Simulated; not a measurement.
# GeHO+ (singlet): wave-function methods side by side, cc-pVDZ

Aim: climb from Hartree-Fock through coupled cluster and multireference methods for GeHO+ (singlet) at one geometry and basis, and see what each rung misses.

Computed with an electronic-structure code, Gaussian basis. Level: cc-pVDZ, core rule «outside noble gas», up to 15 orbitals frozen.

Plan: UHF; CCSD(T) on RHF; CCSD(T) on UHF; BCCD(T) on RHF; CISD; CCSDT(Q) on RHF; CCSDT(Q) on UHF; CCSDTQ on RHF; CCSDTQ on UHF; CASSCF and MRCISD+Q, 10 electrons in 9 orbitals; CASSCF and NEVPT2, 10 electrons in 9 orbitals.

7 further runs of the same task are left out: 4 for a known fault of the program, 3 set aside as unsound or not needed.

## Step 1: The system

The geometry is a PBE0/def2-TZVP stationary point (not a proven minimum) of the parent state, kept for this charge and spin. No spin-orbit coupling is included. The filled d shell of Ge may be among the frozen orbitals whatever the setting's name suggests; the logs give the count.

3 atoms, charge 1, spin multiplicity 1.

Atoms are counted from 1 here; the program's logs count them from 0.

Bond lengths: Ge1–O2 1.651 Å, Ge1–H3 1.599 Å. Angles: O2–Ge1–H3 112.9°.

In the tables R marks a restricted determinant and U an unrestricted one; 'valence' is the active space of 10 electrons in 9 orbitals; energies count from the table's Hartree-Fock row.

## Step 2: UHF

The input, in.yaml:

```yaml
crystal:
  periodic: [false, false, false]
  atoms:
    - {symbol: Ge, position_ang: [0.000000, -0.040516, 0.285357]}
    - {symbol: O, position_ang: [0.000000, 0.097280, -1.360296]}
    - {symbol: H, position_ang: [0.000000, 1.375714, 1.027442]}
basis:
  gaussian: {orbitals: cc-pVDZ}
total_charge: 1
magnetization: {spin_polarized: true, initial_magnetization: 0}
hamiltonian: {xc: hf}
output: {orbitals: {seedname: orbitals}}
```

Run with:

```bash
> dft run in.yaml --threads 1 --pin off --events-out ev --progress --plain --max-ram 2560MiB --backend cpu
```

What it wrote:

```text
Functional definition: HF
  name "HF"
  cite "Fock, Z. Phys. 61, 126 (1930) doi:10.1007/BF01340294"
  parent pbe
  exchange = exact_x
  correlation = 0
500 factors; integrals over basis functions are off by at most 1.2e-3 eV
mean field evaluation 1: about -58496.9344 eV, gradient 5.9e1 eV
mean field evaluation 2: about -58496.9374 eV, gradient 5.9e1 eV
mean field evaluation 4: about -58512.5844 eV, gradient 1.2e1 eV
mean field evaluation 8: about -58513.8114 eV, gradient 3.4e-1 eV
mean field evaluation 16: about -58514.1956 eV, gradient 2.4e0 eV
mean field evaluation 32: about -58514.0305 eV, gradient 3.4e-1 eV
mean field evaluation 64: about -58515.4287 eV, gradient 7.2e-1 eV
mean field evaluation 96: about -58508.1676 eV, gradient 5.8e0 eV
mean field evaluation 128: about -58506.3053 eV, gradient 1.2e1 eV
mean field evaluation 160: about -58510.3779 eV, gradient 4.4e0 eV
mean field evaluation 192: about -58512.0430 eV, gradient 7.4e0 eV
mean field evaluation 224: about -58515.0948 eV, gradient 7.5e0 eV
mean field -58515.45118902 eV, -2150.4031679990 hartree, gradient 2.0e-5 eV, S^2 0.907091; 8 other end points of the search recorded, 0 dependent functions left out
reference -58515.45118902 eV, -2150.4031679990 hartree; 20, 20 occupied and 26, 26 virtual orbitals, 500 factors
Total energy: -58515.45118902 eV, -2150.4031679990 hartree
```

Wall time 2.7 s (1 thread of AMD EPYC 7R13, shared host).

From the report: ⟨S²⟩ of the determinant 0.907 (pure singlet: 0.00). The determinant is far from a pure spin state, so its energy mixes those of several spin states (harmless only where they are near-degenerate, as at dissociation).

The unrestricted solution breaks the spin symmetry, so the restricted determinant is unstable here.

## Step 3: CCSD(T) on RHF

Changes to in.yaml since step 2:

```diff
@@ -9,4 +9,3 @@
 total_charge: 1
-magnetization: {spin_polarized: true, initial_magnetization: 0}
-hamiltonian: {xc: hf}
-output: {orbitals: {seedname: orbitals}}
+magnetization: {spin_polarized: false}
+correlation: {method: ccsd_t, electrons: outside_noble_gas}
```

Launched as before.

What it wrote, cut to the lines that bear on the results:

```text
Functional definition: HF
  name "HF"
  cite "Fock, Z. Phys. 61, 126 (1930) doi:10.1007/BF01340294"
  parent pbe
[...]
500 factors; integrals over basis functions are off by at most 1.2e-3 eV
[...]
mean field -58513.81521584 eV, -2150.3430470937 hartree, gradient 2.8e-6 eV, S^2 0.000000; 5 other end points of the search recorded, 0 dependent functions left out; unrestricted orbitals would lower it
[...]
determinant -58513.81521584 eV, -2150.3430470937 hartree, with singles and doubles -58522.12778496 eV, -2150.6485283744 hartree
determinant -58507.63259295 eV, -2150.1158398933 hartree, with singles and doubles -58513.75404574 eV, -2150.3407991339 hartree
unrestricted determinant -58515.45118902 eV, -2150.4031679990 hartree, S^2 0.9071
15 core orbitals not correlated: weight in the atoms' cores, before any rotation towards them, 0.993 or more for the frozen orbitals, at most 0.009 for the correlated occupied ones
reference -58513.81521584 eV, -2150.3430470937 hartree; 5, 5 occupied and 26, 26 virtual orbitals, 500 factors
second order -8.13192617 eV of doubles, -0.00000000 eV of singles
cycle   1  -8.30866690 eV  change    3.9e-3 eV  update   4.8e-3
[...]
cycle  10  -8.31362967 eV  change    2.2e-6 eV  update   8.6e-6
perturbative correction -0.47346472 eV, -0.0173995074 hartree
Total energy: -58522.60231023 eV, -2150.6659668564 hartree
```

Run time: 1.9 s. Hardware: 1 thread of AMD EPYC 7R13, shared host.

From the report: correlation -8.7871 eV; T1 0.052; largest double amplitude 0.21.

## Step 4: CCSD(T) on UHF

Changes to in.yaml since step 3:

```diff
@@ -9,3 +9,3 @@
 total_charge: 1
-magnetization: {spin_polarized: false}
+magnetization: {spin_polarized: true, initial_magnetization: 0}
 correlation: {method: ccsd_t, electrons: outside_noble_gas}
```

The command is unchanged.

What it wrote, cut to the lines that bear on the results:

```text
Functional definition: HF
  name "HF"
  cite "Fock, Z. Phys. 61, 126 (1930) doi:10.1007/BF01340294"
  parent pbe
[...]
500 factors; integrals over basis functions are off by at most 1.2e-3 eV
[...]
mean field -58515.45118902 eV, -2150.4031679990 hartree, gradient 1.2e-6 eV, S^2 0.907091; 15 other end points of the search recorded, 0 dependent functions left out
determinant -58515.45118902 eV, -2150.4031679990 hartree, with singles and doubles -58521.93344757 eV, -2150.6413866068 hartree
determinant -58514.68430776 eV, -2150.3749856326 hartree, with singles and doubles -58520.60083009 eV, -2150.5924138178 hartree
determinant -58513.81521584 eV, -2150.3430470937 hartree, with singles and doubles -58522.12742825 eV, -2150.6485152656 hartree
15 core orbitals not correlated: weight in the atoms' cores, before any rotation towards them, 0.982 or more for the frozen orbitals, at most 0.018 for the correlated occupied ones
reference -58515.45118902 eV, -2150.4031679990 hartree; 5, 5 occupied and 26, 26 virtual orbitals, 500 factors
second order -5.53200789 eV of doubles, -0.00000000 eV of singles
cycle   1  -6.49100348 eV  change   -8.7e-3 eV  update   1.7e-2
[...]
cycle  17  -6.66605032 eV  change   -3.1e-6 eV  update   2.3e-6
perturbative correction -0.35411690 eV, -0.0130135560 hartree
Total energy: -58522.47135623 eV, -2150.6611543858 hartree
```

It took 8 s on 1 thread of AMD EPYC 7R13, shared host.

From the report: ⟨S²⟩ of the determinant 0.907 (pure singlet: 0.00); correlation -7.0202 eV; T1 0.112; largest double amplitude 0.20. The determinant is far from a pure spin state, so its energy mixes those of several spin states (harmless only where they are near-degenerate, as at dissociation).

## Step 5: BCCD(T) on RHF

Changes to in.yaml since step 4:

```diff
@@ -9,3 +9,3 @@
 total_charge: 1
-magnetization: {spin_polarized: true, initial_magnetization: 0}
-correlation: {method: ccsd_t, electrons: outside_noble_gas}
+magnetization: {spin_polarized: false}
+correlation: {method: bccd_t, electrons: outside_noble_gas}
```

The command is unchanged.

What it wrote, cut to the lines that bear on the results:

```text
Functional definition: HF
  name "HF"
  cite "Fock, Z. Phys. 61, 126 (1930) doi:10.1007/BF01340294"
  parent pbe
[...]
500 factors; integrals over basis functions are off by at most 1.2e-3 eV
[...]
mean field -58513.81521584 eV, -2150.3430470937 hartree, gradient 2.8e-6 eV, S^2 0.000000; 5 other end points of the search recorded, 0 dependent functions left out; unrestricted orbitals would lower it
[...]
determinant -58513.81521584 eV, -2150.3430470937 hartree, with singles and doubles -58522.12778496 eV, -2150.6485283744 hartree
determinant -58507.63259295 eV, -2150.1158398933 hartree, with singles and doubles -58513.75404574 eV, -2150.3407991339 hartree
unrestricted determinant -58515.45118902 eV, -2150.4031679990 hartree, S^2 0.9071
15 core orbitals not correlated: weight in the atoms' cores, before any rotation towards them, 0.993 or more for the frozen orbitals, at most 0.009 for the correlated occupied ones
reference -58513.81521584 eV, -2150.3430470937 hartree; 5, 5 occupied and 26, 26 virtual orbitals, 500 factors
second order -8.13192617 eV of doubles, -0.00000000 eV of singles
cycle   1  -8.09931719 eV  change    2.1e-1 eV  update   4.5e-2
[...]
cycle  14  -8.19184741 eV  change   -7.6e-6 eV  update   3.5e-6
perturbative correction -0.59486459 eV, -0.0218608706 hartree
Total energy: -58522.60192784 eV, -2150.6659528039 hartree
```

It took 1.9 s on 1 thread of AMD EPYC 7R13, shared host.

From the report: correlation -8.7867 eV; largest double amplitude 0.20.

## Step 6: CISD

Changes to in.yaml since step 5:

```diff
@@ -9,3 +9,2 @@
 total_charge: 1
-magnetization: {spin_polarized: false}
-correlation: {method: bccd_t, electrons: outside_noble_gas}
+correlation: {active_space: {ras: {orbitals: [5, 0, 26], electrons: 10, max_holes: 2, max_particles: 2}, fixed_orbitals: true}}
```

Launched as before.

What it wrote:

```text
Functional definition: HF
  name "HF"
  cite "Fock, Z. Phys. 61, 126 (1930) doi:10.1007/BF01340294"
  parent pbe
  exchange = exact_x
  correlation = 0
500 factors; integrals over basis functions are off by at most 1.2e-3 eV
mean field evaluation 1: about -58496.9344 eV, gradient 8.4e1 eV
mean field evaluation 2: about -58496.9374 eV, gradient 8.4e1 eV
mean field evaluation 4: about -58512.5844 eV, gradient 1.7e1 eV
mean field evaluation 8: about -58513.8107 eV, gradient 4.8e-1 eV
mean field evaluation 16: about -58513.8152 eV, gradient 3.5e-4 eV
mean field evaluation 32: about -58507.6353 eV, gradient 1.7e-1 eV
mean field evaluation 64: about -58507.6331 eV, gradient 2.8e-1 eV
mean field -58513.81521584 eV, -2150.3430470937 hartree, gradient 2.8e-6 eV, S^2 0.000000; 5 other end points of the search recorded, 0 dependent functions left out
reference -58513.81521584 eV, -2150.3430470937 hartree; 20, 20 occupied and 26, 26 virtual orbitals, 500 factors
state -58521.33721361 eV, -2150.6194754131 hartree
Total energy: -58521.33721361 eV, -2150.6194754131 hartree
```

Run time: 1.1 s. Hardware: 1 thread of AMD EPYC 7R13, shared host.

From the report: 12,385 determinants.

## Step 7: CCSDT(Q) on RHF

Changes to in.yaml since step 6:

```diff
@@ -9,2 +9,3 @@
 total_charge: 1
-correlation: {active_space: {ras: {orbitals: [5, 0, 26], electrons: 10, max_holes: 2, max_particles: 2}, fixed_orbitals: true}}
+magnetization: {spin_polarized: false}
+correlation: {method: ccsdt_q, electrons: outside_noble_gas}
```

Same command.

What it wrote, cut to the lines that bear on the results:

```text
Functional definition: HF
  name "HF"
  cite "Fock, Z. Phys. 61, 126 (1930) doi:10.1007/BF01340294"
  parent pbe
[...]
861 factors; integrals over basis functions are off by at most 1.9e-7 eV
[...]
mean field -58513.81545786 eV, -2150.3430559876 hartree, gradient 7.4e-6 eV, S^2 0.000000; 5 other end points of the search recorded, 0 dependent functions left out; unrestricted orbitals would lower it
[...]
determinant -58513.81545786 eV, -2150.3430559876 hartree, with singles and doubles -58522.12802408 eV, -2150.6485371618 hartree
determinant -58507.63284382 eV, -2150.1158491126 hartree, with singles and doubles -58513.75430746 eV, -2150.3408087518 hartree
unrestricted determinant -58515.45142585 eV, -2150.4031767024 hartree, S^2 0.9071
15 core orbitals not correlated: weight in the atoms' cores, before any rotation towards them, 0.993 or more for the frozen orbitals, at most 0.009 for the correlated occupied ones
reference -58513.81545786 eV, -2150.3430559876 hartree; 5, 5 occupied and 26, 26 virtual orbitals, 861 factors
second order -8.13195596 eV of doubles, -0.00000000 eV of singles
cycle   1  -7.47255081 eV  change    6.6e-1 eV  update   2.0e-1
[...]
cycle  22  -8.81035398 eV  change    9.8e-8 eV  update   1.0e-6
perturbative correction -0.10314389 eV, -0.0037904679 hartree
Total energy: -58522.72895572 eV, -2150.6706209922 hartree
```

It took 4.7 s on 1 thread of AMD EPYC 7R13, shared host.

From the report: correlation -8.9135 eV; T1 0.053; largest double amplitude 0.26.

## Step 8: CCSDT(Q) on UHF

Changes to in.yaml since step 7:

```diff
@@ -9,3 +9,3 @@
 total_charge: 1
-magnetization: {spin_polarized: false}
+magnetization: {spin_polarized: true, initial_magnetization: 0}
 correlation: {method: ccsdt_q, electrons: outside_noble_gas}
```

Same command.

What it wrote, cut to the lines that bear on the results:

```text
Functional definition: HF
  name "HF"
  cite "Fock, Z. Phys. 61, 126 (1930) doi:10.1007/BF01340294"
  parent pbe
[...]
861 factors; integrals over basis functions are off by at most 1.9e-7 eV
[...]
mean field -58515.45142585 eV, -2150.4031767024 hartree, gradient 1.7e-6 eV, S^2 0.907090; 15 other end points of the search recorded, 0 dependent functions left out
determinant -58515.45142585 eV, -2150.4031767024 hartree, with singles and doubles -58521.93368900 eV, -2150.6413954792 hartree
determinant -58514.68455745 eV, -2150.3749948085 hartree, with singles and doubles -58520.60108550 eV, -2150.5924232039 hartree
determinant -58513.81545786 eV, -2150.3430559876 hartree, with singles and doubles -58522.12766523 eV, -2150.6485239744 hartree
15 core orbitals not correlated: weight in the atoms' cores, before any rotation towards them, 0.982 or more for the frozen orbitals, at most 0.018 for the correlated occupied ones
reference -58515.45142585 eV, -2150.4031767024 hartree; 5, 5 occupied and 26, 26 virtual orbitals, 861 factors
second order -5.53203148 eV of doubles, -0.00000000 eV of singles
cycle   1  -5.84967103 eV  change   -3.2e-1 eV  update   1.1e-1
[...]
cycle  33  -7.17431532 eV  change   -8.4e-7 eV  update   8.2e-7
perturbative correction -0.13152827 eV, -0.0048335747 hartree
Total energy: -58522.75726944 eV, -2150.6716615022 hartree
```

Run time: 22 s. Hardware: 1 thread of AMD EPYC 7R13, shared host; peak memory 0.28 GiB.

From the report: ⟨S²⟩ of the determinant 0.907 (pure singlet: 0.00); correlation -7.3058 eV; T1 0.153; largest double amplitude 0.36. The determinant is far from a pure spin state, so its energy mixes those of several spin states (harmless only where they are near-degenerate, as at dissociation).

[end of part 1 of 2]
